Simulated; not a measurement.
# CH5BN2O: inputs that go wrong

Aim: try 3 inputs for CH5BN2O as typed, read how each ends, and find what has to change.

Program: an electronic-structure code, Gaussian basis. Level of theory: the settings change from run to run. These are calculated values, not measurements.

### Step 1. The molecule

An earlier PBE0-D4 in a triple-zeta def2 set relaxation fixed the geometry.

10 atoms, charge 0, spin multiplicity 1.

Atoms are counted from 1 here; the program's logs count them from 0.

Bond lengths: N1–B2 1.398 Å, N1–H6 1.004 Å, N1–H7 1.003 Å, B2–N3 1.440 Å, B2–O5 1.401 Å, N3–C4 1.455 Å, N3–H8 1.004 Å, C4–O5 1.434 Å, C4–H9 1.095 Å, C4–H10 1.096 Å. Angles: B2–N1–H6 121.9°, B2–N1–H7 123.2°, H6–N1–H7 114.7°, N1–B2–N3 136.2°, N1–B2–O5 128.4°, N3–B2–O5 95.3°, B2–N3–C4 84.3°, B2–N3–H8 131.1°, C4–N3–H8 122.1°, N3–C4–O5 93.3°, N3–C4–H9 114.6°, N3–C4–H10 115.1°, O5–C4–H9 111.0°, O5–C4–H10 111.3°, H9–C4–H10 110.4°, B2–O5–C4 86.6°.

As a file:

```xyz
10
charge 0, multiplicity 1
N    -1.64920    0.41329   -0.79634
B    -0.42201    0.20080   -0.16166
N     0.20964   -0.88468    0.54369
C     1.36366    0.00138    0.57957
O     0.64730    1.09307   -0.01268
H    -1.88720    1.29727   -1.20779
H    -2.38939   -0.26288   -0.79931
H     0.29245   -1.85964    0.31802
H     1.70987    0.25858    1.58624
H     2.20797   -0.30838   -0.04674
```

### Step 2. Input 1

in.yaml reads:

```yaml
crystal:
  periodic: [false, false, false]
  atoms:
    - {symbol: N, position_ang: [-1.649202, 0.413288, -0.796343]}
    - {symbol: B, position_ang: [-0.422009, 0.200796, -0.161664]}
    - {symbol: N, position_ang: [0.209643, -0.884679, 0.543690]}
    - {symbol: C, position_ang: [1.363662, 0.001378, 0.579574]}
    - {symbol: O, position_ang: [0.647303, 1.093069, -0.012677]}
    - {symbol: H, position_ang: [-1.887199, 1.297270, -1.207795]}
    - {symbol: H, position_ang: [-2.389387, -0.262884, -0.799308]}
    - {symbol: H, position_ang: [0.292445, -1.859642, 0.318019]}
    - {symbol: H, position_ang: [1.709874, 0.258580, 1.586244]}
    - {symbol: H, position_ang: [2.207970, -0.308376, -0.046740]}
basis:
  gaussian: {orbitals: def2-TZVPD, fitting: {mean_field: cc-pVTZ-jkfit}, final_grid: {core_spheres: 5, valence_spheres: 4, degree: 11}}
hamiltonian: {xc: {name: B3LYP-D3}}
scf: {lower_state_search: light}
output: {forces: true}
```

On the command line:

```
$ dft run in.yaml --threads 2 --pin off --events-out ev --progress --plain --max-ram 4352MiB
```

What it wrote:

```text
Error: YAML parse error: error: line 16 column 19: hamiltonian.xc: no functional is named "B3LYP-D3"; the names, which are not case-sensitive, are SVWN5, SPW92, PBE, PBE0, PBEsol, revPBE, revPBE0, RPBE, rPW86-PBE, HSE06, wPBEh, LC-wPBE, HISS, HF, BLYP, B3LYP, B3LYP5, BHLYP, CAM-B3LYP, r2SCAN, r2SCANh, r2SCAN0, r2SCAN50, B97, wB97, wB97X, wB97X-V, B97M-V, wB97M-V, B2PLYP, B2GP-PLYP, PBE0-DH, PBE-QIDH
  --> <input>:16:19
   |
14 | basis:
15 |   gaussian: {orbitals: def2-TZVPD, fitting: {mean_field: cc-pVTZ-jkfit}, final_grid…
16 | hamiltonian: {xc: {name: B3LYP-D3}}
   |                   ^ hamiltonian.xc: no functional is named "B3LYP-D3"; the names, which are not case-sensitive, are SVWN5, SPW92, PBE, PBE0, PBEsol, revPBE, revPBE0, RPBE, rPW86-PBE, HSE06, wPBEh, LC-wPBE, HISS, HF, BLYP, B3LYP, B3LYP5, BHLYP, CAM-B3LYP, r2SCAN, r2SCANh, r2SCAN0, r2SCAN50, B97, wB97, wB97X, wB97X-V, B97M-V, wB97M-V, B2PLYP, B2GP-PLYP, PBE0-DH, PBE-QIDH
17 | scf: {lower_state_search: light}
18 | output: {forces: true}
   |
```

It took 0.05 s on 2 threads of Arm Neoverse V2, shared host.

What is wrong: Refused before any calculation. The method's name isn't one that the program takes here. Cure: name a functional that the program knows.

### Step 3. Input 2

in.yaml reads:

```yaml
crystal:
  periodic: [true, true, true]
  atoms:
    - {symbol: N, position_ang: [-1.649202, 0.413288, -0.796343]}
    - {symbol: B, position_ang: [-0.422009, 0.200796, -0.161664]}
    - {symbol: N, position_ang: [0.209643, -0.884679, 0.543690]}
    - {symbol: C, position_ang: [1.363662, 0.001378, 0.579574]}
    - {symbol: O, position_ang: [0.647303, 1.093069, -0.012677]}
    - {symbol: H, position_ang: [-1.887199, 1.297270, -1.207795]}
    - {symbol: H, position_ang: [-2.389387, -0.262884, -0.799308]}
    - {symbol: H, position_ang: [0.292445, -1.859642, 0.318019]}
    - {symbol: H, position_ang: [1.709874, 0.258580, 1.586244]}
    - {symbol: H, position_ang: [2.207970, -0.308376, -0.046740]}
basis:
  gaussian: {orbitals: aug-cc-pVDZ}
hamiltonian: {xc: {name: B2GP-PLYP}}
accuracy: high
output: {forces: true}
```

Launched as before.

What it wrote:

```text
Error: YAML parse error: error: line 2 column 3: crystal: missing field `lattice` (a structure is typed as `lattice` and `atoms`, a molecule's as `atoms` in Å alone, or read from a run's directory, `checkpoint`)
 --> <input>:2:3
  |
1 | crystal:
2 |   periodic: [true, true, true]
  |   ^ crystal: missing field `lattice` (a structure is typed as `lattice` and `atoms`, a molecule's as `atoms` in Å alone, or read from a run's directory, `checkpoint`)
3 |   atoms:
4 |     - {symbol: N, position_ang: [-1.649202, 0.413288, -0.796343]}
  |
```

Wall time 0.05 s (2 threads of Arm Neoverse V2, shared host).

**Diagnosis.** Refused before any calculation. The molecule is marked periodic without a cell. Fix: set periodic to false, or give a lattice.

### Step 4. Input 3

in.yaml reads:

```yaml
crystal:
  periodic: [false, false, false]
  atoms:
    - {symbol: N, position_ang: [-3.116541, 0.781002, -1.504870]}
    - {symbol: B, position_ang: [-0.797481, 0.379450, -0.305500]}
    - {symbol: N, position_ang: [0.396168, -1.671801, 1.027426]}
    - {symbol: C, position_ang: [2.576948, 0.002604, 1.095236]}
    - {symbol: O, position_ang: [1.223227, 2.065603, -0.023957]}
    - {symbol: H, position_ang: [-3.566291, 2.451486, -2.282402]}
    - {symbol: H, position_ang: [-4.515289, -0.496779, -1.510474]}
    - {symbol: H, position_ang: [0.552642, -3.514215, 0.600969]}
    - {symbol: H, position_ang: [3.231195, 0.488645, 2.997568]}
    - {symbol: H, position_ang: [4.172461, -0.582747, -0.088327]}
basis:
  gaussian: {orbitals: def2-SVP}
hamiltonian: {xc: {name: r2SCANh}}
output: {forces: true}
```

Same command.

What it wrote:

```text
Functional definition: r2SCANh
  name "r2SCANh"
  cite "Bursch, Neugebauer, Ehlert & Grimme, J. Chem. Phys. 156, 134105 (2022) doi:10.1063/5.0086040"
  cite "Furness, Kaplan, Ning, Perdew & Sun, J. Phys. Chem. Lett. 11, 8208 (2020) doi:10.1021/acs.jpclett.0c02405"
  cite "Furness, Kaplan, Ning, Perdew & Sun, J. Phys. Chem. Lett. 11, 9248 (2020) doi:10.1021/acs.jpclett.0c03077"
  parent r2scan
  parameter a = 0.1
  parameter k0 = 0.174
  parameter k1 = 0.065
  parameter a1 = 4.9479
  exchange = (1 - a)*r2scan_x(k0 = k0, k1 = k1, a1 = a1) + a*exact_x
  correlation = r2scan_c
957 factors; integrals over basis functions are off by at most 6.9e-4 eV
mean field evaluation 1: about -6736.1301 eV, gradient 1.0e2 eV
mean field evaluation 2: about -6079.5059 eV, gradient 2.4e2 eV
mean field evaluation 4: about -6534.5792 eV, gradient 1.8e2 eV
mean field evaluation 8: about -6770.9573 eV, gradient 2.8e0 eV
mean field evaluation 16: about -6771.0889 eV, gradient 3.1e-2 eV
mean field evaluation 32: about -6763.6765 eV, gradient 3.8e1 eV
mean field evaluation 64: about -6769.5990 eV, gradient 1.9e1 eV
mean field evaluation 96: about -6770.8329 eV, gradient 4.2e0 eV
mean field evaluation 128: about -6770.9341 eV, gradient 7.3e0 eV
mean field -6771.08890149 eV, -248.8329275208 hartree, gradient 2.5e-6 eV, S^2 0.000000; 10 other end points of the search recorded, 0 dependent functions left out
the calculation of the forces begins
reference -6771.08891583 eV, -248.8329280477 hartree; 19, 19 occupied and 76, 76 virtual orbitals, 957 factors
Total energy: -6771.08891583 eV, -248.8329280477 hartree
Atom 0 at    -3.116541     0.781002    -1.504870 Å, force    -1.556674     0.035393    -1.889148 eV/Å
Atom 1 at    -0.797481     0.379450    -0.305500 Å, force     1.032838     0.536031     0.649834 eV/Å
Atom 2 at     0.396168    -1.671801     1.027426 Å, force     0.778114    -1.540198    -0.974169 eV/Å
Atom 3 at     2.576948     0.002604     1.095236 Å, force     0.898255     0.163847    -0.063728 eV/Å
Atom 4 at     1.223227     2.065603    -0.023957 Å, force    -0.633953    -2.692405     0.523918 eV/Å
Atom 5 at    -3.566291     2.451486    -2.282402 Å, force     0.464434    -3.246210     1.875570 eV/Å
Atom 6 at    -4.515289    -0.496779    -1.510474 Å, force     2.444152     2.874111     0.274615 eV/Å
Atom 7 at     0.552642    -3.514215     0.600969 Å, force    -0.146504     3.740535     0.601227 eV/Å
Atom 8 at     3.231195     0.488645     2.997568 Å, force    -0.953042    -0.757187    -2.799896 eV/Å
Atom 9 at     4.172461    -0.582747    -0.088327 Å, force    -2.327621     0.886085     1.801776 eV/Å
Dipole moment:    -0.314827    -0.485989    -0.095001 e Å
```

Run time: 15 s. Hardware: 2 threads of Arm Neoverse V2, shared host.

What is wrong: The run converged, but a converged run isn't a right one. The coordinates are in bohr but typed as ångström. The shortest distance is 1.89 Å (N1–H7), against 1.00 Å in the relaxed molecule. Its energy is no property of the relaxed molecule. To mend it, take the coordinates from the file in ångström.

### Step 5. How the tries ended

```csv
input,level,ended,cause,time
1,B3LYP-D3/def2-TZVPD,refused,the method's name isn't one that the program takes here,0.05 s
2,B2GP-PLYP/aug-cc-pVDZ,refused,the molecule is marked periodic without a cell,0.05 s
3,r2SCANh/def2-SVP,converged,the coordinates are in bohr but typed as ångström,15 s
```

**Reading.** 2 refused, 1 converged. A refusal costs next to no computing time. The dangerous case is the input that converges on a wrong geometry, charge, spin, basis or grid: often only a look at the input shows it.
